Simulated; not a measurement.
# B: from a guess to a relaxed structure

Where does this trial cell of B go when cell and atoms are let free?

Method: DFT PBE, scalar-relativistic, plane waves, PAW.

## (1) The structure to begin with

The structure is orthorhombic, space group Cmcm (No. 63). The conventional cell has a = 7.454 Å, b = 9.458 Å, c = 2.784 Å, α = 90.00°, β = 90.00°, γ = 90.00°. B (site symmetry m) has 4 B at 1.66 to 1.68 Å as nearest neighbours. B (site symmetry m) has 4 B at 1.65 to 1.71 Å as nearest neighbours. B (site symmetry m2m) is surrounded by 4 B at 1.65 to 1.71 Å. Around B (site symmetry m2m) lie 4 B at 1.68 to 1.71 Å.

As a file:

```cif
data_structure
_symmetry_space_group_name_H-M 'Cmcm'
_symmetry_Int_Tables_number 63
_cell_length_a 7.4543
_cell_length_b 9.4579
_cell_length_c 2.7842
_cell_angle_alpha 90.000
_cell_angle_beta 90.000
_cell_angle_gamma 90.000
_cell_volume 196.29
loop_
_atom_site_label
_atom_site_type_symbol
_atom_site_symmetry_multiplicity
_atom_site_Wyckoff_symbol
_atom_site_fract_x
_atom_site_fract_y
_atom_site_fract_z
_atom_site_occupancy
B1 B 8 g 0.29506 0.04815 0.75000 1
B2 B 8 g 0.29381 0.71094 0.75000 1
B3 B 4 c 0.50000 0.77387 0.75000 1
B4 B 4 c 0.50000 0.12131 0.75000 1
```

A structure generator made this guess: 4-connected net of one element (Cmcm, No. 63). Its size is a rough estimate.

## (2) Probe: one point on a coarse mesh

File input.yaml:

```yaml
crystal:
  lattice:
    - [3.7271698, -4.72893435, 0.0]
    - [3.7271698, 4.72893435, 0.0]
    - [0.0, 0.0, 2.78417712]
  atoms:
    - { symbol: B, position: [0.24691433, 0.34321463, 0.75] }
    - { symbol: B, position: [0.34321463, 0.24691433, 0.25] }
    - { symbol: B, position: [0.58287591, 0.00475331, 0.75] }
    - { symbol: B, position: [0.72613229, 0.27386771, 0.75] }
    - { symbol: B, position: [0.37868746, 0.62131254, 0.75] }
    - { symbol: B, position: [0.27386771, 0.72613229, 0.25] }
    - { symbol: B, position: [0.41712409, 0.99524669, 0.25] }
    - { symbol: B, position: [0.62131254, 0.37868746, 0.25] }
    - { symbol: B, position: [0.75308567, 0.65678537, 0.25] }
    - { symbol: B, position: [0.00475331, 0.58287591, 0.25] }
    - { symbol: B, position: [0.99524669, 0.41712409, 0.75] }
    - { symbol: B, position: [0.65678537, 0.75308567, 0.75] }
basis:
  ecutwfc: 420
kpoints:
  mp_grid: { grid: [4, 4, 6] }
hamiltonian:
  xc: pbe
scf:
  occupations: { method: gaussian, width: 0.1 }
  lower_state_search: "off"
output:
  forces: true
  stress: true
  eigenvalues: true
```

Launch:

```console
$ dft run input.yaml --threads 1 --pin off --max-ram 2560MiB --backend cpu --events-out ev --progress --plain --runs-dir out
```

Output, shortened:

```text
Warning: RAYON_NUM_THREADS=1 ignored (pool sized by the plan → 1); use --threads N
[...]
Pseudopotentials: kind: paw
Pseudopotential: B, paw, valence charge 3, recommended cutoff 420 eV (normal), B.paw
Functional definition: PBE
[...]
Crystal: 12 atoms, lattice volume = 98.145 Å³
Basis set: ecut = 420 eV, 1935 PW (Γ), exchange–correlation on 90×90×40 points (8 copies of the dense FFT grid, shifted against one another)
Bands: 30, of which v1, the nominal top of the filled ones, is band 18 counted from 1 (17 counted from 0)
Symmetry: 8 space group operations
Space group: Cmcm (ITA 63), of the structure as read, at distance tolerance 4.6e-5 Å
k-points: 28 of 96
[...]
Entropy (-TS):   -0.024424 eV (-2.035 meV/atom)
Fermi energy:    6.709075 eV
[...]
--- Forces (eV/Å), atoms counted from 1 ---
  atom   1  B     -1.33482608    -0.46626761     0.00000000
  atom   2  B     -1.33482608     0.46626761    -0.00000000
  atom   3  B     -0.59543020    -1.39300706     0.00000000
  atom   4  B     -0.00000000    -0.36120392     0.00000000
  atom   5  B     -0.00000000     0.79782407     0.00000000
  atom   6  B      0.00000000     0.36120392    -0.00000000
  atom   7  B      0.59543020     1.39300706    -0.00000000
  atom   8  B      0.00000000    -0.79782407    -0.00000000
[...]
--- Stress (GPa, compression-positive) ---
       23.445647       0.000000       0.000000
        0.000000      32.974838      -0.000000
        0.000000      -0.000000      30.958771
  P = ⅓ Tr σ = 29.1264 GPa (291.264 kbar)
--- Band table (eV; the first three rows and the last of 28) ---
[...]
```

Run time: 2.8 s. Hardware: 1 thread of Intel Xeon 6975P-C (Granite Rapids), shared host; peak memory 0.4 GiB.

From the probe: pressure 29.1 GPa, largest force 1.51 eV/Å, gap on this mesh none (metal). A guess like this is first relaxed loosely on the coarse mesh.

## (3) Coarse relaxation

Edit input.yaml of step 2 so:

```diff
@@ -31 +31,6 @@
   eigenvalues: true
+relax:
+  adjacent_minimum: "off"
+  f_tol: 0.04
+  max_steps: 70
+  cell: { stress_tol: 0.4 }
```

Launch:

```console
$ dft run input.yaml --threads 1 --pin off --max-ram 2560MiB --backend cpu --events-out ev --progress --plain --runs-dir out
```

Output:

```text
Warning: RAYON_NUM_THREADS=1 ignored (pool sized by the plan → 1); use --threads N
Engine: dft, x86_64-unknown-linux-gnu
[... 3 set-up lines as earlier in the session ...]
  parameter kappa = 0.804
  parameter beta = 0.06672455060314922
  exchange = pbe_x(kappa = kappa, mu = beta*pi^2/3)
  correlation = pbe_c(beta = beta)
Crystal: 12 atoms, lattice volume = 98.145 Å³
Basis set: ecut = 420 eV, 1935 PW (Γ), exchange–correlation on 90×90×40 points (8 copies of the dense FFT grid, shifted against one another)
Bands: 30, of which v1, the nominal top of the filled ones, is band 18 counted from 1 (17 counted from 0)
[... 2 set-up lines as earlier in the session ...]
k-points: 28 of 96
Non-local potential: B, projectors of the file, l = 0: 2, l = 1: 2, l = 2: 1
PAW form: soft (Blöchl's): semilocal exchange-correlation on the pseudo side does not see the compensation charge
PAW one-centre angular grid: B, 110 points (default); XC on 64 Gauss nodes
Initial density: superposition of atomic densities (neutral atoms: chi_scale 0, normalization atom), corrected by the library's trained network
Initial wavefunctions: pseudopotential atomic-orbital guess
Functional: x = pbe(κ = 0.804, μ = 0.2195149727645171), c = pbe(β = 0.06672455060314922)
SCF iter   1: F=—  HF=-1856.901132 eV  |F-HF|=—  |Δ(HF+E_count)|=         —  Δρ=8.40e-3  dr2=1.01e-1  ethr=1.77e-3  ⟨swp⟩=8.0  Hψ=4913  notcnv=0  defer=20
preconditioner: auto → LDOS  [metal: Δε(μ)=0.064 eV  Ē_g=10.376 eV  σ=0.100 eV  W_gap=0.32  n_scr=18 (ndim 8)  ℏωp=22.5 eV  f_vac=0.037  D(μ)=4.99/eV (n_scr^D=40)  β→1.0]
SCF iter   2: F=—  HF=-1856.880197 eV  |F-HF|=—  |Δ(HF+E_count)|=   2.09e-2  Δρ=3.17e-3  dr2=8.58e-3  ethr=2.81e-4  ⟨swp⟩=2.9  Hψ=1620  notcnv=0  defer=108
SCF iter   3: F=—  HF=-1856.879029 eV  |F-HF|=—  |Δ(HF+E_count)|=   1.17e-3  Δρ=8.32e-4  dr2=1.11e-3  ethr=2.38e-5  ⟨swp⟩=2.1  Hψ=1094  notcnv=0  defer=108
SCF iter   4: F=—  HF=-1856.878793 eV  |F-HF|=—  |Δ(HF+E_count)|=   2.35e-4  Δρ=2.34e-4  dr2=6.99e-5  ethr=3.09e-6  ⟨swp⟩=2.7  Hψ=1204  notcnv=0  defer=108
SCF iter   5: F=—  HF=-1856.878780 eV  |F-HF|=—  |Δ(HF+E_count)|=   1.30e-5  Δρ=4.93e-5  dr2=3.81e-6  ethr=1.94e-7  ⟨swp⟩=2.7  Hψ=1243  notcnv=0  defer=108
SCF iter   6: F=-1856.878780 eV  HF=-1856.878780 eV  |F-HF|=2.70e-8  |Δ(HF+E_count)|=   6.82e-7  Δρ=9.57e-6  dr2=7.41e-8  ethr=2.78e-10  ⟨swp⟩=10.6  Hψ=5108  notcnv=0
SCF 1 converged in 6 iterations: F = -1856.878780 eV  dr2 = 7.41e-8
relax step   1: F+E_penalty+E_count = -1856.87877966 eV  Δ(F+E_penalty+E_count) = +0.000e0 eV  max|allowed force component| = 1.393e0 eV/Å  Δτ_max = 0.0000 Å  P = +29.126 GPa  Ω = 98.145 Å³  (6 SCF iters, dr2 threshold 1.00e-7 eV, accepted)
Crystal: 12 atoms, lattice volume = 105.671 Å³
Basis set: ecut = 420 eV, 2085 PW (Γ), exchange–correlation on 90×90×40 points (8 copies of the dense FFT grid, shifted against one another)
Initial density: handed on by an earlier stage of this run
Initial wavefunctions: those handed on with the density
iter 1 solved again at ethr=1.06e-3 eV; its pass at ethr=3.10e-3 eV (dr2=3.82e-1 eV) is discarded
SCF iter   1: F=—  HF=-1858.577658 eV  |F-HF|=—  |Δ(HF+E_count)|=         —  Δρ=1.38e-2  dr2=3.83e-1  ethr=1.06e-3  ⟨swp⟩=1.9  Hψ=4866  notcnv=0
preconditioner: auto → LDOS  [metal: Δε(μ)=0.029 eV  Ē_g=9.928 eV  σ=0.100 eV  W_gap=0.16  n_scr=18 (ndim 8)  ℏωp=21.7 eV  f_vac=0.045  D(μ)=4.39/eV (n_scr^D=36)  β→1.0]
SCF iter   2: F=—  HF=-1858.499433 eV  |F-HF|=—  |Δ(HF+E_count)|=   7.82e-2  Δρ=5.44e-3  dr2=5.79e-2  ethr=1.06e-3  ⟨swp⟩=2.9  Hψ=1549  notcnv=0
SCF iter   3: F=—  HF=-1858.491427 eV  |F-HF|=—  |Δ(HF+E_count)|=   8.01e-3  Δρ=1.73e-3  dr2=6.48e-3  ethr=1.61e-4  ⟨swp⟩=2.1  Hψ=1449  notcnv=0  defer=36
SCF iter   4: F=—  HF=-1858.490256 eV  |F-HF|=—  |Δ(HF+E_count)|=   1.17e-3  Δρ=4.26e-4  dr2=4.88e-4  ethr=1.80e-5  ⟨swp⟩=2.2  Hψ=1211  notcnv=0  defer=36
SCF iter   5: F=—  HF=-1858.490176 eV  |F-HF|=—  |Δ(HF+E_count)|=   8.08e-5  Δρ=8.22e-5  dr2=1.09e-5  ethr=1.36e-6  ⟨swp⟩=2.2  Hψ=1112  notcnv=0  defer=36
SCF iter   6: F=-1858.490174 eV  HF=-1858.490174 eV  |F-HF|=4.65e-8  |Δ(HF+E_count)|=   1.38e-6  Δρ=1.12e-5  dr2=1.53e-7  ethr=3.33e-9  ⟨swp⟩=9.8  Hψ=4620  notcnv=0
the search or the solves at the SCF's close seem to have found levels that the self-consistency loop had missed (the run counts 2). By its estimate they hold under 1e-12 electrons; where the run keeps them, the occupations were computed again with them
SCF 2 converged in 6 iterations: F = -1858.490174 eV  dr2 = 1.53e-7
relax step   2: F+E_penalty+E_count = -1858.49017426 eV  Δ(F+E_penalty+E_count) = -1.611e0 eV  max|allowed force component| = 1.456e0 eV/Å  Δτ_max = 0.0432 Å  P = +10.084 GPa  Ω = 105.671 Å³  energy of the carried Pulay correction = -1.301e-2 eV  (6 SCF iters, dr2 threshold 1.20e-6 eV, accepted)
Crystal: 12 atoms, lattice volume = 110.194 Å³
Basis set: ecut = 420 eV, 2133 PW (Γ), exchange–correlation on 90×90×40 points (8 copies of the dense FFT grid, shifted against one another)
iter 1 solved again at ethr=1.25e-3 eV; its pass at ethr=3.10e-3 eV (dr2=4.50e-1 eV) is discarded
SCF iter   1: F=—  HF=-1859.863716 eV  |F-HF|=—  |Δ(HF+E_count)|=         —  Δρ=1.45e-2  dr2=4.42e-1  ethr=1.25e-3  ⟨swp⟩=2.0  Hψ=4897  notcnv=0
preconditioner: auto → LDOS  [metal: Δε(μ)=0.040 eV  Ē_g=9.767 eV  σ=0.100 eV  W_gap=0.22  n_scr=18 (ndim 8)  ℏωp=21.2 eV  f_vac=0.035  D(μ)=4.58/eV (n_scr^D=36)  β→1.0]
SCF iter   2: F=—  HF=-1859.793712 eV  |F-HF|=—  |Δ(HF+E_count)|=   7.00e-2  Δρ=5.37e-3  dr2=4.31e-2  ethr=1.23e-3  ⟨swp⟩=2.8  Hψ=1506  notcnv=0
SCF iter   3: F=—  HF=-1859.784377 eV  |F-HF|=—  |Δ(HF+E_count)|=   9.34e-3  Δρ=1.72e-3  dr2=5.64e-3  ethr=1.20e-4  ⟨swp⟩=2.2  Hψ=1492  notcnv=0  defer=17
SCF iter   4: F=—  HF=-1859.783424 eV  |F-HF|=—  |Δ(HF+E_count)|=   9.53e-4  Δρ=4.53e-4  dr2=5.44e-4  ethr=1.57e-5  ⟨swp⟩=1.9  Hψ=1130  notcnv=0  defer=17
SCF iter   5: F=—  HF=-1859.783353 eV  |F-HF|=—  |Δ(HF+E_count)|=   7.08e-5  Δρ=9.13e-5  dr2=1.70e-5  ethr=1.51e-6  ⟨swp⟩=2.2  Hψ=1090  notcnv=0  defer=17
SCF iter   6: F=-1859.783351 eV  HF=-1859.783351 eV  |F-HF|=1.04e-7  |Δ(HF+E_count)|=   1.90e-6  Δρ=1.60e-5  dr2=3.09e-7  ethr=3.33e-9  ⟨swp⟩=6.7  Hψ=4684  notcnv=0
SCF 3 converged in 6 iterations: F = -1859.783351 eV  dr2 = 3.09e-7
relax step   3: F+E_penalty+E_count = -1859.78335100 eV  Δ(F+E_penalty+E_count) = -1.293e0 eV  max|allowed force component| = 1.705e0 eV/Å  Δτ_max = 0.0750 Å  P = -1.974 GPa  Ω = 110.194 Å³  energy of the carried Pulay correction = -2.037e-2 eV  (6 SCF iters, dr2 threshold 1.20e-6 eV, accepted)
[... from here on, the SCF cycles and remarks between the steps are left out ...]
relax step   4: F+E_penalty+E_count = -1861.24555387 eV  Δ(F+E_penalty+E_count) = -1.462e0 eV  max|allowed force component| = 1.965e0 eV/Å  Δτ_max = 0.0905 Å  P = -9.755 GPa  Ω = 110.500 Å³  energy of the carried Pulay correction = -2.086e-2 eV  (6 SCF iters, dr2 threshold 1.20e-6 eV, accepted)
relax step   5: F+E_penalty+E_count = -1862.72756842 eV  Δ(F+E_penalty+E_count) = -1.482e0 eV  max|allowed force component| = 1.741e0 eV/Å  Δτ_max = 0.0905 Å  P = -12.695 GPa  Ω = 107.941 Å³  energy of the carried Pulay correction = -1.674e-2 eV  (7 SCF iters, dr2 threshold 1.20e-6 eV, accepted)
relax step   6: F+E_penalty+E_count = -1863.93670576 eV  Δ(F+E_penalty+E_count) = -1.209e0 eV  max|allowed force component| = 6.179e-1 eV/Å  Δτ_max = 0.1067 Å  P = -4.342 GPa  Ω = 100.012 Å³  energy of the carried Pulay correction = -3.318e-3 eV  (7 SCF iters, dr2 threshold 1.20e-6 eV, accepted)
relax step   7: F+E_penalty+E_count = -1863.92928765 eV  Δ(F+E_penalty+E_count) = +7.418e-3 eV  max|allowed force component| = 1.252e0 eV/Å  Δτ_max = 0.1577 Å  P = +3.615 GPa  Ω = 92.372 Å³  energy of the carried Pulay correction = +1.067e-2 eV  (7 SCF iters, dr2 threshold 1.20e-6 eV, rejected (line search))
relax step   8: F+E_penalty+E_count = -1864.14999100 eV  Δ(F+E_penalty+E_count) = -2.133e-1 eV  max|allowed force component| = 3.901e-1 eV/Å  Δτ_max = 0.0593 Å  P = -2.906 GPa  Ω = 97.330 Å³  energy of the carried Pulay correction = +1.469e-3 eV  (9 SCF iters, accepted)
relax step   9: F+E_penalty+E_count = -1864.21870225 eV  Δ(F+E_penalty+E_count) = -6.871e-2 eV  max|allowed force component| = 1.729e-1 eV/Å  Δτ_max = 0.0487 Å  P = +0.302 GPa  Ω = 94.997 Å³  energy of the carried Pulay correction = +5.741e-3 eV  (6 SCF iters, dr2 threshold 1.20e-6 eV, accepted)
relax step  10: F+E_penalty+E_count = -1864.09555142 eV  Δ(F+E_penalty+E_count) = +1.232e-1 eV  max|allowed force component| = 6.677e-1 eV/Å  Δτ_max = 0.0490 Å  P = +1.430 GPa  Ω = 95.138 Å³  energy of the carried Pulay correction = +5.481e-3 eV  (6 SCF iters, dr2 threshold 1.20e-6 eV, rejected (line search))
relax step  11: F+E_penalty+E_count = -1864.23024380 eV  Δ(F+E_penalty+E_count) = -1.154e-2 eV  max|allowed force component| = 5.313e-2 eV/Å  Δτ_max = 0.0094 Å  P = +0.325 GPa  Ω = 95.220 Å³  energy of the carried Pulay correction = +5.328e-3 eV  (7 SCF iters, accepted)
relax step  12: F+E_penalty+E_count = -1864.23246195 eV  Δ(F+E_penalty+E_count) = -2.218e-3 eV  max|allowed force component| = 3.469e-2 eV/Å  Δτ_max = 0.0151 Å  P = -0.131 GPa  Ω = 95.213 Å³  energy of the carried Pulay correction = +5.342e-3 eV  (6 SCF iters, dr2 threshold 1.20e-6 eV, accepted)
relax step  13: F+E_penalty+E_count = -1864.32039254 eV  Δ(F+E_penalty+E_count) = -8.793e-2 eV  max|allowed force component| = 2.786e-2 eV/Å  Δτ_max = 0.0000 Å  P = +0.620 GPa  Ω = 95.213 Å³  stress off target by 1.84e0 GPa  SCF on the basis re-selected at this cell (its energy is not comparable with the rows above)  (6 SCF iters)
relax step  14: F+E_penalty+E_count = -1864.32369451 eV  Δ(F+E_penalty+E_count) = -3.302e-3 eV  max|allowed force component| = 3.177e-2 eV/Å  Δτ_max = 0.0037 Å  P = -0.072 GPa  Ω = 95.438 Å³  energy of the carried Pulay correction = -5.524e-4 eV  (5 SCF iters, dr2 threshold 1.20e-6 eV, accepted)
iter 1 solved again at ethr=3.09e-7 eV; its pass at ethr=3.10e-3 eV (dr2=1.11e-4 eV) is discarded
SCF iter   1: F=—  HF=-1864.324371 eV  |F-HF|=—  |Δ(HF+E_count)|=         —  Δρ=3.32e-5  dr2=1.98e-7  ethr=3.09e-7  ⟨swp⟩=3.0  Hψ=6408  notcnv=0
preconditioner: auto → Kerker (q_TF=auto, 2.319 Å⁻¹)  [metal: Δε(μ)=0.103 eV  Ē_g=11.256 eV  σ=0.100 eV  W_gap=0.49  n_scr=16 (ndim 8)  ℏωp=22.8 eV  f_vac=0.000  D(μ)=1.86/eV (n_scr^D=6)]
SCF iter   2: F=—  HF=-1864.324368 eV  |F-HF|=—  |Δ(HF+E_count)|=   2.63e-6  Δρ=1.81e-5  dr2=7.92e-8  ethr=5.51e-10  ⟨swp⟩=2.1  Hψ=1282  notcnv=0
SCF iter   3: F=—  HF=-1864.324368 eV  |F-HF|=—  |Δ(HF+E_count)|=   3.06e-7  Δρ=2.12e-6  dr2=8.80e-9  ethr=2.20e-10  ⟨swp⟩=2.0  Hψ=1332  notcnv=0
SCF iter   4: F=-1864.324368 eV  HF=-1864.324368 eV  |F-HF|=1.87e-10  |Δ(HF+E_count)|=   5.62e-9  Δρ=8.72e-7  dr2=9.79e-10  ethr=2.13e-11  ⟨swp⟩=5.6  Hψ=2935  notcnv=0
SCF 15 converged in 4 iterations: F = -1864.324368 eV  dr2 = 9.79e-10
relax step  15: F+E_penalty+E_count = -1864.32436832 eV  Δ(F+E_penalty+E_count) = -6.738e-4 eV  max|allowed force component| = 3.192e-2 eV/Å  Δτ_max = 0.0000 Å  P = -0.066 GPa  Ω = 95.438 Å³  stress off target by 2.48e-1 GPa  SCF on the basis re-selected at this cell (its energy is not comparable with the rows above)  (4 SCF iters)
basis re-selected at this cell: Δ(F+E_penalty+E_count) = -6.738e-4 eV, ΔP = +0.006 GPa vs the last step (what re-selecting the basis moved, of the pressure what is left beyond the Pulay correction that the steps carried, after the strain that the cell walked since its last selection, with what the two solves' SCF thresholds leave and, on support functions, any second-order correction that the steps lacked; it is no measure of the basis error at this ecutwfc). This SCF's stress stands 2.48e-1 GPa from its target on what of the cell is left free (relax.cell.stress_tol is 4.00e-1 GPa) and its largest allowed force component is 3.19e-2 eV/Å (relax.f_tol is 4.00e-2 eV/Å): within both
SCF converged after 4 iterations
Free energy (F): -1864.324368 eV
Harris-Foulkes:  -1864.324368 eV  (|F-HF|=1.87e-10)
Internal energy: -1864.315083 eV  (E = F + TS)
E sigma→0 (E₀):  -1864.319725 eV
Entropy (-TS):   -0.009286 eV (-0.774 meV/atom)
Fermi energy:    7.979982 eV
--- Per-component energies (eV) ---
  E_band       = 59.869851
  E_kinetic    = 582.544438
  E_local      = -447.045053  (includes V_loc(G=0)·N_el)
  E_nonlocal   = 140.432018
  E_hartree    = 135.050981
  E_xc         = -382.906505
  E_vxc        = -454.064842  (∫ρ·V_xc dr)
  E_paw        = -943.236805  (= ΣΔE_a)
  E_vpaw       = -32.099154  (= ΣTr[D̂ρ^β])
  E_aug_tail   = -0.000033  (compensation charges beyond the density's cutoff)
  E_ewald      = -949.154122
  E_smearing   = -0.009286  (= −TS)
  E_closure    = -0.000000  (closes the sum)
  Σ components = -1864.324368   (vs F -1864.324368, Δ=0.00e0)
--- Forces (eV/Å), atoms counted from 1 ---
  atom   1  B      0.01362052    -0.00986186     0.00000000
  atom   2  B      0.01362052     0.00986186     0.00000000
  atom   3  B     -0.00600119     0.00001832     0.00000000
  atom   4  B      0.00000000     0.03192230    -0.00000000
  atom   5  B      0.00000000     0.01232768    -0.00000000
  atom   6  B     -0.00000000    -0.03192230     0.00000000
  atom   7  B      0.00600119    -0.00001832    -0.00000000
  atom   8  B     -0.00000000    -0.01232768     0.00000000
  atom   9  B     -0.01362052     0.00986186    -0.00000000
  atom  10  B     -0.00600119    -0.00001832    -0.00000000
  atom  11  B      0.00600119     0.00001832     0.00000000
  atom  12  B     -0.01362052    -0.00986186    -0.00000000
  max |Σ_I F_I| component: 1.39e-17 eV/Å
--- Stress (GPa, compression-positive) ---
       -0.247856       0.000000       0.000000
        0.000000      -0.167859      -0.000000
        0.000000      -0.000000       0.218583
  P = ⅓ Tr σ = -0.0657 GPa (-0.657 kbar)
--- Band table (eV; the first three rows and the last of 28) ---
  k-point 0: bands = ["-7.7056", "-5.2545", "-4.4888", "-2.9435", "-2.6699", "-0.9453", "0.7890", "2.1072", "2.2573", "3.8772", "4.5915", "5.0517", "6.7491", "6.8686", "7.1538", "7.5667", "8.2563", "8.3760", "8.5913", "8.8689", "9.4115", "10.8891", "11.8746", "13.0821", "13.1401", "13.9063", "14.4379", "14.9425", "15.3860", "16.6962"]
  k-point 1: bands = ["-7.3148", "-4.8870", "-4.1027", "-2.5670", "-2.3235", "-0.6301", "1.0565", "1.9722", "2.1454", "2.5315", "4.1658", "4.3922", "5.5695", "5.8450", "6.3391", "6.8523", "6.9559", "7.4988", "8.8151", "9.2838", "9.4993", "10.8327", "11.5116", "13.8570", "14.4450", "14.5586", "15.5277", "15.9986", "16.0503", "16.3134"]
  k-point 2: bands = ["-6.1551", "-3.8792", "-2.9587", "-1.4890", "-1.3481", "-1.3279", "0.7038", "0.7279", "1.6644", "1.8017", "2.9237", "3.2233", "3.3668", "4.7587", "5.0477", "6.6485", "6.6980", "6.7537", "8.2582", "9.0641", "10.4715", "10.6647", "10.8244", "13.6212", "14.0979", "14.1576", "14.3632", "14.7114", "15.4175", "16.2714"]
  k-point 27: bands = ["-4.1653", "-4.1653", "-2.1978", "-2.1978", "-1.3970", "-1.3970", "0.5486", "0.5486", "1.1722", "1.1722", "3.5225", "3.5225", "3.9746", "3.9746", "4.8388", "4.8388", "6.2571", "6.2571", "7.5935", "7.5935", "9.8396", "9.8396", "11.8258", "11.8258", "14.6598", "14.6598", "15.8874", "15.8874", "15.9734", "15.9734"]
--- Relaxed structure (13 steps of the walk, 11 accepted, 2 SCFs on fresh bases) ---
  F+E_penalty+E_count = -1864.32436832 eV   max|allowed force component| = 3.192e-2 eV/Å   (the final SCF, on the basis selected at the relaxed cell)
  cell:  # Å, volume = 95.4382 Å³
    - [2.9926314472846762, -5.580035843145416, -2.0665602464412923e-33]
    - [2.9926314472846762, 5.580035843145416, 6.423598025803172e-33]
    - [5.812990566631419e-34, 2.499305621229629e-33, 2.8576024449671227]
  atoms:
    - { symbol: B, position: [0.21201115786884622, 0.29238178019658706, 0.7500000000000001] }
    - { symbol: B, position: [0.29238178019658706, 0.21201115786884622, 0.25000000000000006] }
    - { symbol: B, position: [0.5385381118226795, -0.05924569211579775, 0.7500000000000001] }
    - { symbol: B, position: [0.7306665147013964, 0.26933348529860346, 0.7500000000000001] }
    - { symbol: B, position: [0.37323435820657813, 0.6267656417934221, 0.7500000000000001] }
    - { symbol: B, position: [0.26933348529860346, 0.7306665147013964, 0.25000000000000006] }
    - { symbol: B, position: [0.46146188817732037, 1.0592456921157978, 0.25000000000000006] }
    - { symbol: B, position: [0.6267656417934221, 0.37323435820657813, 0.25000000000000006] }
    - { symbol: B, position: [0.7879888421311537, 0.707618219803413, 0.25000000000000006] }
    - { symbol: B, position: [-0.05924569211579775, 0.5385381118226795, 0.25000000000000006] }
    - { symbol: B, position: [1.0592456921157978, 0.46146188817732037, 0.7500000000000001] }
    - { symbol: B, position: [0.707618219803413, 0.7879888421311537, 0.7500000000000001] }
```

Run time: 45 s. Hardware: 1 thread of Intel Xeon 6975P-C (Granite Rapids), shared host; peak memory 0.42 GiB.

Step by step:

| step | E - E(step 1) (eV/cell) | largest force component (eV/Å) | pressure (GPa) | volume (Å³) |
| --- | --- | --- | --- | --- |
| 1 | 0.0000 | 1.3930 | 29.13 | 98.15 |
| 2 | -1.6114 | 1.4559 | 10.08 | 105.67 |
| 3 | -2.9046 | 1.7054 | -1.97 | 110.19 |
| 4 | -4.3668 | 1.9647 | -9.76 | 110.50 |
| 5 | -5.8488 | 1.7410 | -12.69 | 107.94 |
| 6 | -7.0579 | 0.6179 | -4.34 | 100.01 |
| 7 | -7.0505 | 1.2522 | 3.61 | 92.37 |
| 8 | -7.2712 | 0.3901 | -2.91 | 97.33 |
| 9 | -7.3399 | 0.1729 | 0.30 | 95.00 |
| 10 | -7.2168 | 0.6677 | 1.43 | 95.14 |
| 11 | -7.3515 | 0.0531 | 0.32 | 95.22 |
| 12 | -7.3537 | 0.0347 | -0.13 | 95.21 |
| 13 | -7.4416 | 0.0279 | 0.62 | 95.21 |
| 14 | -7.4449 | 0.0318 | -0.07 | 95.44 |
| 15 | -7.4456 | 0.0319 | -0.07 | 95.44 |

Step 1 is the start. Steps 13, 15 each repeat the geometry before them on a plane-wave basis chosen anew, so the energy can jump there without any move. Steps 7, 10 were tried and not accepted.

Lengths and angles in the start's conventional setting:

|  | before | after | change |
| --- | --- | --- | --- |
| a (Å) | 7.454 | 5.985 | -19.7 % |
| b (Å) | 9.458 | 11.160 | +18.0 % |
| c (Å) | 2.784 | 2.858 | +2.6 % |
| volume (Å³/atom) | 8.18 | 7.95 | -2.8 % |
| shortest distance (Å) | 1.648 | 1.657 | +0.5 % |
| space group (0.01 Å) | Cmcm | Cmcm | same |

The run keeps the 8 symmetry operations of the start, so it could not have lowered the symmetry.

[end of part 1 of 3]
